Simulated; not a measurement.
# Cu: a line through an energy map

One line of a two-coordinate grid on Cu (P6_3/mmc, No. 194; 2 atoms in the cell): c/a of the conventional cell is varied, at volume per atom = 10.53 Å³.

This is Cu in the hcp structure; at room conditions it is fcc.

Computed with an electronic-structure code (DFT PBE, scalar-relativistic, plane waves, PAW, unless a step's input says otherwise).

3 further runs of the same task are left out: 3 set aside as unsound or not needed.

### 1 The starting structure

The structure is hexagonal, space group P6_3/mmc (No. 194). The conventional cell has a = 2.568 Å, b = 2.568 Å, c = 4.193 Å, α = 90.00°, β = 90.00°, γ = 120.00°. Cu (site symmetry -6m2) is surrounded by 12 Cu at 2.57 Å.

Structure file:

```cif
data_structure
_symmetry_space_group_name_H-M 'P 1'
_symmetry_Int_Tables_number 1
_cell_length_a 2.5676
_cell_length_b 2.5676
_cell_length_c 4.1927
_cell_angle_alpha 90.000
_cell_angle_beta 90.000
_cell_angle_gamma 120.000
_cell_volume 23.94
loop_
_atom_site_label
_atom_site_type_symbol
_atom_site_fract_x
_atom_site_fract_y
_atom_site_fract_z
_atom_site_occupancy
Cu1 Cu 0.33333 0.66667 0.25000 1
Cu2 Cu 0.66667 0.33333 0.75000 1
```

It goes back to an entry of the Materials Project, which need not be the stable form.

This cell was relaxed beforehand with the same method: volume 11.97 Å³/atom, gap on the mesh none (metal).

### 2 Plan of the line

The energy is mapped over volume and the cell's shape.

First coordinate, volume per atom: 5 values from 10.53 to 13.40 Å³. Second coordinate, c/a of the conventional cell: 5 values from 1.447 to 1.842.

Nothing else is relaxed (symmetry fixes all fractional coordinates). Energies count from the relaxed crystal. Points are written as (first, second).

### 3 The run at (10.53 Å³, 1.447)

input.yaml

```yaml
crystal:
  lattice:
    - [2.5613792211, 0.0, 0.0]
    - [-1.2806896106, 2.2182194742, 0.0]
    - [0.0, 0.0, 3.7073402846]
  atoms:
    - { symbol: Cu, position: [0.3333333333, 0.6666666667, 0.25] }
    - { symbol: Cu, position: [0.6666666667, 0.3333333333, 0.75] }
basis:
  ecutwfc: 520.0
kpoints:
  mp_grid: { grid: [21, 21, 12] }
hamiltonian:
  xc: pbe
scf:
  occupations: { method: gaussian, width: 0.15 }
output:
  forces: true
  stress: true
  eigenvalues: true
```

Command:

```
$ dft run input.yaml --threads 1 --pin off --max-ram 2048MiB --backend cpu --events-out ev --progress --plain --runs-dir out
```

Log (excerpt; [...] marks lines left out):

```text
Warning: RAYON_NUM_THREADS=1 ignored (pool sized by the plan → 1); use --threads N
[...]
Pseudopotentials: kind: paw
Pseudopotential: Cu, paw, valence charge 19, recommended cutoff 420 eV (normal), Cu.paw
Functional definition: PBE
[...]
Crystal: 2 atoms, lattice volume = 21.064 Å³
Basis set: ecut = 520 eV, 577 PW (Γ), exchange–correlation on 40×40×60 points (8 copies of the dense FFT grid, shifted against one another)
Bands: 23, of which v1, the nominal top of the filled ones, is band 19 counted from 1 (18 counted from 0)
Symmetry: 24 space group operations
Space group: P63/mmc (ITA 194), of the structure as read, at distance tolerance 2.8e-5 Å
k-points: 336 of 5292
[...]
SCF iter   1: F=—  HF=-13249.981434 eV  |F-HF|=—  |Δ(HF+E_count)|=         —  Δρ=2.18e-3  dr2=3.49e-4  ethr=1.77e-3  ⟨swp⟩=5.0  Hψ=28346  notcnv=0
[...]
SCF iter   6: F=-13249.982065 eV  HF=-13249.982065 eV  |F-HF|=1.36e-10  |Δ(HF+E_count)|=   6.71e-8  Δρ=5.21e-6  dr2=1.40e-9  ethr=5.90e-11  ⟨swp⟩=3.6  Hψ=22772  notcnv=0
the search or the solves at the SCF's close seem to have found levels that the self-consistency loop had missed (the run counts 1). By its estimate they hold under 1e-12 electrons; where the run keeps them, the occupations were computed again with them
[...]
SCF converged after 6 iterations
Free energy (F): -13249.982065 eV
[...]
E sigma→0 (E₀):  -13249.978937 eV
Entropy (-TS):   -0.006257 eV (-3.129 meV/atom)
Fermi energy:    19.358287 eV
[...]
--- Forces (eV/Å), atoms counted from 1 ---
  atom   1  Cu     0.00000000     0.00000000     0.00000000
  atom   2  Cu    -0.00000000    -0.00000000     0.00000000
[...]
--- Stress (GPa, compression-positive) ---
       18.700533      -0.000000       0.000000
       -0.000000      18.700533       0.000000
        0.000000       0.000000      46.426077
  P = ⅓ Tr σ = 27.9424 GPa (279.424 kbar)
--- Band table (eV; the first three rows and the last of 336) ---
  k-point 0: bands = ["-93.4897", "-93.4504", "-50.9943", "-50.8078", "-50.8078", "-50.7673", "-50.7600", "-50.7600", "9.0633", "13.7445", "16.0296", "16.0296", "16.2794", "16.2794", "16.4063", "16.4063", "16.4903", "17.5908", "17.5908", "19.3863", "25.6551", "39.9839", "40.0902"]
[...]
```

It took 11 s on 1 thread of Arm Neoverse V2, shared host; peak memory 0.43 GiB.

That is 180 meV/atom from the zero.

### 4 Point (10.53 Å³, 1.537)

Changes to input.yaml since step 3:

```diff
@@ -2,5 +2,5 @@
   lattice:
-    - [2.5613792211, 0.0, 0.0]
-    - [-1.2806896106, 2.2182194742, 0.0]
-    - [0.0, 0.0, 3.7073402846]
+    - [2.5103895162, 0.0, 0.0]
+    - [-1.2551947581, 2.1740610944, 0.0]
+    - [0.0, 0.0, 3.8594728422]
   atoms:
@@ -20 +20,5 @@
   eigenvalues: true
+  write_density: true
+  write_potential: true
+  elf: true
+  volumetric_format: npy
```

Command:

```
$ dft run input.yaml --threads 1 --pin off --max-ram 2048MiB --backend cpu --events-out ev --progress --plain --runs-dir out
```

Log (excerpt; [...] marks lines left out):

```text
Warning: RAYON_NUM_THREADS=1 ignored (pool sized by the plan → 1); use --threads N
[...]
Pseudopotentials: kind: paw
Pseudopotential: Cu, paw, valence charge 19, recommended cutoff 420 eV (normal), Cu.paw
Functional definition: PBE
[...]
Crystal: 2 atoms, lattice volume = 21.064 Å³
Basis set: ecut = 520 eV, 579 PW (Γ), exchange–correlation on 40×40×60 points (8 copies of the dense FFT grid, shifted against one another)
Bands: 23, of which v1, the nominal top of the filled ones, is band 19 counted from 1 (18 counted from 0)
Symmetry: 24 space group operations
Space group: P63/mmc (ITA 194), of the structure as read, at distance tolerance 2.8e-5 Å
k-points: 336 of 5292
[...]
SCF iter   1: F=—  HF=-13250.098409 eV  |F-HF|=—  |Δ(HF+E_count)|=         —  Δρ=1.71e-3  dr2=1.40e-4  ethr=1.77e-3  ⟨swp⟩=5.0  Hψ=28310  notcnv=0
[...]
SCF iter   6: F=-13250.098962 eV  HF=-13250.098962 eV  |F-HF|=1.27e-11  |Δ(HF+E_count)|=   1.70e-9  Δρ=9.54e-7  dr2=4.75e-11  ethr=4.31e-12  ⟨swp⟩=5.0  Hψ=44131  notcnv=0
[...]
SCF converged after 6 iterations
Free energy (F): -13250.098962 eV
[...]
E sigma→0 (E₀):  -13250.094945 eV
Entropy (-TS):   -0.008034 eV (-4.017 meV/atom)
Fermi energy:    19.374762 eV
[...]
--- Forces (eV/Å), atoms counted from 1 ---
  atom   1  Cu     0.00000000    -0.00000000     0.00000000
  atom   2  Cu    -0.00000000     0.00000000    -0.00000000
[...]
--- Stress (GPa, compression-positive) ---
       20.109479       0.000000      -0.000000
        0.000000      20.109479      -0.000000
       -0.000000      -0.000000      36.359869
  P = ⅓ Tr σ = 25.5263 GPa (255.263 kbar)
--- Band table (eV; the first three rows and the last of 336) ---
  k-point 0: bands = ["-93.4936", "-93.4626", "-50.9692", "-50.8043", "-50.8043", "-50.7717", "-50.7694", "-50.7694", "9.0587", "13.6902", "16.0505", "16.0505", "16.2425", "16.3638", "16.3638", "16.4677", "16.4677", "17.5674", "17.5674", "18.6387", "24.6699", "40.8031", "41.4028"]
[...]
```

Run time: 12 s. Hardware: 1 thread of Arm Neoverse V2, shared host; peak memory 0.42 GiB.

Density in a lattice plane of the grid's cell (edges 2.51 and 3.86 Å, at 0.333 of the third edge), which holds Cu.

Ten even steps from '0' (0.25 e/Å³) to '9' (61.53 e/Å³):
```
0000000000000000
0000000000000000
0000000001221100
0000000014664200
0000000025996310
0000000014664200
0000000001221100
0000000000000000
0000000000000000
0000000000000000
0000000000000000
0000000000000000
0000000000000000
0000000000000000
0000000000000000
0000000000000000
0000000000000000
0000000000000000
0000000000000000
0000000000000000
```
Columns run along the first of these edges and rows up along the second, over one cell in 16 and 20 even steps from the bottom left corner. Atoms in the plane (fractional): Cu at (0.67, 0.75).

ELF in the same plane.

Values, 12 rows by 8 columns:
```
0.19 0.25 0.24 0.18 0.20 0.23 0.22 0.19
0.17 0.22 0.20 0.19 0.34 0.59 0.51 0.26
0.18 0.21 0.19 0.20 0.50 0.89 0.79 0.35
0.17 0.22 0.20 0.19 0.34 0.59 0.51 0.26
0.19 0.25 0.24 0.18 0.20 0.23 0.22 0.19
0.24 0.23 0.23 0.23 0.19 0.18 0.18 0.21
0.19 0.17 0.18 0.21 0.25 0.28 0.28 0.24
0.17 0.18 0.18 0.18 0.23 0.29 0.28 0.20
0.18 0.20 0.20 0.18 0.21 0.28 0.26 0.19
0.17 0.18 0.18 0.18 0.23 0.29 0.28 0.20
0.19 0.17 0.18 0.21 0.25 0.28 0.28 0.24
0.24 0.23 0.23 0.23 0.19 0.18 0.18 0.21
```
Columns run along the first of these edges and rows up along the second, over one cell in 8 and 12 even steps from the bottom left corner. Atoms in the plane (fractional): Cu at (0.67, 0.75).

Both are smooth fields of the valence electrons: close to the nuclei they are not physical.

That is 121 meV/atom from the zero.

### 5 Changed: hubbard.sites [{species: Cu, l: d, u_eff: 1.0}], hubbard.double_counting fll, lower_state_search light

Changes to input.yaml since step 4:

```diff
@@ -14,11 +14,9 @@
   xc: pbe
+  hubbard: { sites: [{ species: Cu, l: d, u_eff: 1.0 }], double_counting: fll }
 scf:
   occupations: { method: gaussian, width: 0.15 }
+  lower_state_search: light
 output:
   forces: true
+  eigenvalues: true
   stress: true
-  eigenvalues: true
-  write_density: true
-  write_potential: true
-  elf: true
-  volumetric_format: npy
```

Command:

```
$ dft run input.yaml --threads 1 --pin off --max-ram 2048MiB --backend cpu --events-out ev --progress --plain --runs-dir out
```

Log (excerpt; [...] marks lines left out):

```text
Warning: RAYON_NUM_THREADS=1 ignored (pool sized by the plan → 1); use --threads N
Cu: projections on atomic orbitals take those of the free atom [Ne] 3s2 3p6 3d10 4s1, of charge +0.00 (hamiltonian.pseudopotentials.projection_atoms); the dataset's partial waves leave at most 2.0e-6 of an orbital's norm unspanned inside its sphere
[...]
Pseudopotentials: kind: paw
Pseudopotential: Cu, paw, valence charge 19, recommended cutoff 420 eV (normal), Cu.paw
Functional definition: PBE
[...]
Crystal: 2 atoms, lattice volume = 21.064 Å³
Basis set: ecut = 520 eV, 579 PW (Γ), exchange–correlation on 40×40×60 points (8 copies of the dense FFT grid, shifted against one another)
Bands: 23, of which v1, the nominal top of the filled ones, is band 19 counted from 1 (18 counted from 0)
Symmetry: 24 space group operations
Space group: P63/mmc (ITA 194), of the structure as read, at distance tolerance 2.8e-5 Å
k-points: 336 of 5292
[...]
SCF iter   1: F=—  HF=-13251.596949 eV  |F-HF|=—  |Δ(HF+E_count)|=         —  Δρ=2.57e-1  dr2=8.35e0  ethr=3.10e-3  ⟨swp⟩=4.7  Hψ=27885  notcnv=0
[...]
SCF iter   8: F=-13249.904522 eV  HF=-13249.904522 eV  |F-HF|=1.64e-11  |Δ(HF+E_count)|=   2.75e-8  Δρ=5.18e-7  dr2=4.49e-11  ethr=3.96e-11  ⟨swp⟩=2.0  Hψ=26509  notcnv=0
[...]
SCF converged after 8 iterations
Free energy (F): -13249.904522 eV
[...]
E sigma→0 (E₀):  -13249.900737 eV
Entropy (-TS):   -0.007571 eV (-3.785 meV/atom)
Fermi energy:    19.268417 eV
[...]
--- Forces (eV/Å), atoms counted from 1 ---
  atom   1  Cu     0.00000000    -0.00000000     0.00000000
  atom   2  Cu    -0.00000000     0.00000000    -0.00000000
[...]
--- Stress (GPa, compression-positive) ---
       20.511974       0.000000      -0.000000
        0.000000      20.511974      -0.000000
       -0.000000      -0.000000      36.372659
  P = ⅓ Tr σ = 25.7989 GPa (257.989 kbar)
--- Band table (eV; the first three rows and the last of 336) ---
[... band rows left out ...]
[...]
Occupation matrices written to <dir>
```

It took 18 s on 1 thread of Arm Neoverse V2, shared host; peak memory 0.52 GiB.

| run | ending | energy change | pressure (GPa) | gap (eV) | force (eV/Å) | cycles | time |
| --- | --- | --- | --- | --- | --- | --- | --- |
| step 4 | converged | 0 | 25.5 | 0.00 | 0.00 | 6 | 12 s |
| variant | converged | +97.2 meV/atom (U changed: no physical gain or loss) | 25.8 | 0.00 | 0.00 | 8 | 18 s |

The U term adds an energy of its own, so the shift says nothing about which run is better.

### 6 Point (10.53 Å³, 1.633)

Changes to input.yaml since step 4:

```diff
@@ -2,5 +2,5 @@
   lattice:
-    - [2.5103895162, 0.0, 0.0]
-    - [-1.2551947581, 2.1740610944, 0.0]
-    - [0.0, 0.0, 3.8594728422]
+    - [2.4604488427, 0.0, 0.0]
+    - [-1.2302244214, 2.1308112025, 0.0]
+    - [0.0, 0.0, 4.0177372823]
   atoms:
@@ -20,5 +20 @@
   eigenvalues: true
-  write_density: true
-  write_potential: true
-  elf: true
-  volumetric_format: npy
```

Command:

```
$ dft run input.yaml --threads 1 --pin off --max-ram 2048MiB --backend cpu --events-out ev --progress --plain --runs-dir out
```

Log (excerpt; [...] marks lines left out):

```text
Warning: RAYON_NUM_THREADS=1 ignored (pool sized by the plan → 1); use --threads N
[...]
Pseudopotentials: kind: paw
Pseudopotential: Cu, paw, valence charge 19, recommended cutoff 420 eV (normal), Cu.paw
Functional definition: PBE
[...]
Crystal: 2 atoms, lattice volume = 21.064 Å³
Basis set: ecut = 520 eV, 573 PW (Γ), exchange–correlation on 40×40×60 points (8 copies of the dense FFT grid, shifted against one another)
Bands: 23, of which v1, the nominal top of the filled ones, is band 19 counted from 1 (18 counted from 0)
Symmetry: 24 space group operations
Space group: P63/mmc (ITA 194), of the structure as read, at distance tolerance 2.8e-5 Å
k-points: 336 of 5292
[...]
SCF iter   1: F=—  HF=-13250.148506 eV  |F-HF|=—  |Δ(HF+E_count)|=         —  Δρ=1.68e-3  dr2=1.29e-4  ethr=1.77e-3  ⟨swp⟩=5.0  Hψ=28313  notcnv=0
[...]
SCF iter   6: F=-13250.148981 eV  HF=-13250.148981 eV  |F-HF|=2.00e-11  |Δ(HF+E_count)|=   1.29e-9  Δρ=7.66e-7  dr2=3.27e-11  ethr=3.17e-12  ⟨swp⟩=2.2  Hψ=25481  notcnv=0
[...]
SCF converged after 6 iterations
Free energy (F): -13250.148981 eV
[...]
E sigma→0 (E₀):  -13250.145786 eV
Entropy (-TS):   -0.006390 eV (-3.195 meV/atom)
Fermi energy:    19.426045 eV
[...]
--- Forces (eV/Å), atoms counted from 1 ---
  atom   1  Cu    -0.00000000     0.00000000    -0.00000000
  atom   2  Cu     0.00000000    -0.00000000     0.00000000
[...]
--- Stress (GPa, compression-positive) ---
       23.804825      -0.000000      -0.000000
       -0.000000      23.804825      -0.000000
       -0.000000      -0.000000      26.007418
  P = ⅓ Tr σ = 24.5390 GPa (245.390 kbar)
--- Band table (eV; the first three rows and the last of 336) ---
  k-point 0: bands = ["-93.4974", "-93.4737", "-50.9365", "-50.8032", "-50.8032", "-50.7785", "-50.7785", "-50.7690", "9.0573", "13.5932", "15.9928", "16.0564", "16.0564", "16.3100", "16.3100", "16.6581", "16.6581", "17.5563", "17.5563", "17.9832", "23.7502", "41.6533", "42.7740"]
[...]
```

Run time: 8.2 s. Hardware: 1 thread of Arm Neoverse V2, shared host; peak memory 0.43 GiB.

Energy on the map's scale: 96 meV/atom.

### 7 Point (10.53 Å³, 1.734)

Changes to input.yaml since step 6:

```diff
@@ -2,5 +2,5 @@
   lattice:
-    - [2.4604488427, 0.0, 0.0]
-    - [-1.2302244214, 2.1308112025, 0.0]
-    - [0.0, 0.0, 4.0177372823]
+    - [2.4114984282, 0.0, 0.0]
+    - [-1.2057492141, 2.0884189, 0.0]
+    - [0.0, 0.0, 4.1825028738]
   atoms:
```

Command:

```
$ dft run input.yaml --threads 1 --pin off --max-ram 2048MiB --backend cpu --events-out ev --progress --plain --runs-dir out
```

Log (excerpt; [...] marks lines left out):

```text
Warning: RAYON_NUM_THREADS=1 ignored (pool sized by the plan → 1); use --threads N
[...]
Pseudopotentials: kind: paw
Pseudopotential: Cu, paw, valence charge 19, recommended cutoff 420 eV (normal), Cu.paw
Functional definition: PBE
[...]
Crystal: 2 atoms, lattice volume = 21.064 Å³
Basis set: ecut = 520 eV, 549 PW (Γ), exchange–correlation on 36×36×64 points (8 copies of the dense FFT grid, shifted against one another)
Bands: 23, of which v1, the nominal top of the filled ones, is band 19 counted from 1 (18 counted from 0)
Symmetry: 24 space group operations
Space group: P63/mmc (ITA 194), of the structure as read, at distance tolerance 2.8e-5 Å
k-points: 336 of 5292
[...]
SCF iter   1: F=—  HF=-13250.115290 eV  |F-HF|=—  |Δ(HF+E_count)|=         —  Δρ=1.57e-3  dr2=1.57e-4  ethr=1.77e-3  ⟨swp⟩=5.0  Hψ=28289  notcnv=0
[...]
SCF iter   6: F=-13250.115739 eV  HF=-13250.115739 eV  |F-HF|=1.37e-8  |Δ(HF+E_count)|=   3.04e-8  Δρ=6.69e-6  dr2=7.47e-9  ethr=2.63e-10  ⟨swp⟩=4.4  Hψ=28909  notcnv=0
[...]
SCF converged after 6 iterations
Free energy (F): -13250.115739 eV
[...]
E sigma→0 (E₀):  -13250.113718 eV
Entropy (-TS):   -0.004041 eV (-2.020 meV/atom)
Fermi energy:    19.408097 eV
[...]
--- Forces (eV/Å), atoms counted from 1 ---
  atom   1  Cu     0.00000000     0.00000000     0.00000000
  atom   2  Cu    -0.00000000    -0.00000000     0.00000000
[...]
--- Stress (GPa, compression-positive) ---
       30.500483      -0.000000       0.000000
       -0.000000      30.500483       0.000000
        0.000000       0.000000      15.106406
  P = ⅓ Tr σ = 25.3691 GPa (253.691 kbar)
--- Band table (eV; the first three rows and the last of 336) ---
  k-point 0: bands = ["-93.5009", "-93.4832", "-50.9046", "-50.7994", "-50.7994", "-50.7824", "-50.7824", "-50.7662", "9.0591", "13.4472", "15.7427", "16.0517", "16.0517", "16.2516", "16.2516", "16.8429", "16.8429", "17.4100", "17.5570", "17.5570", "22.8953", "42.3844", "42.5336"]
[...]
```

Run time: 8.1 s. Hardware: 1 thread of Arm Neoverse V2, shared host; peak memory 0.43 GiB.

That is 113 meV/atom from the zero.

(Continued in part 2 of 2.)
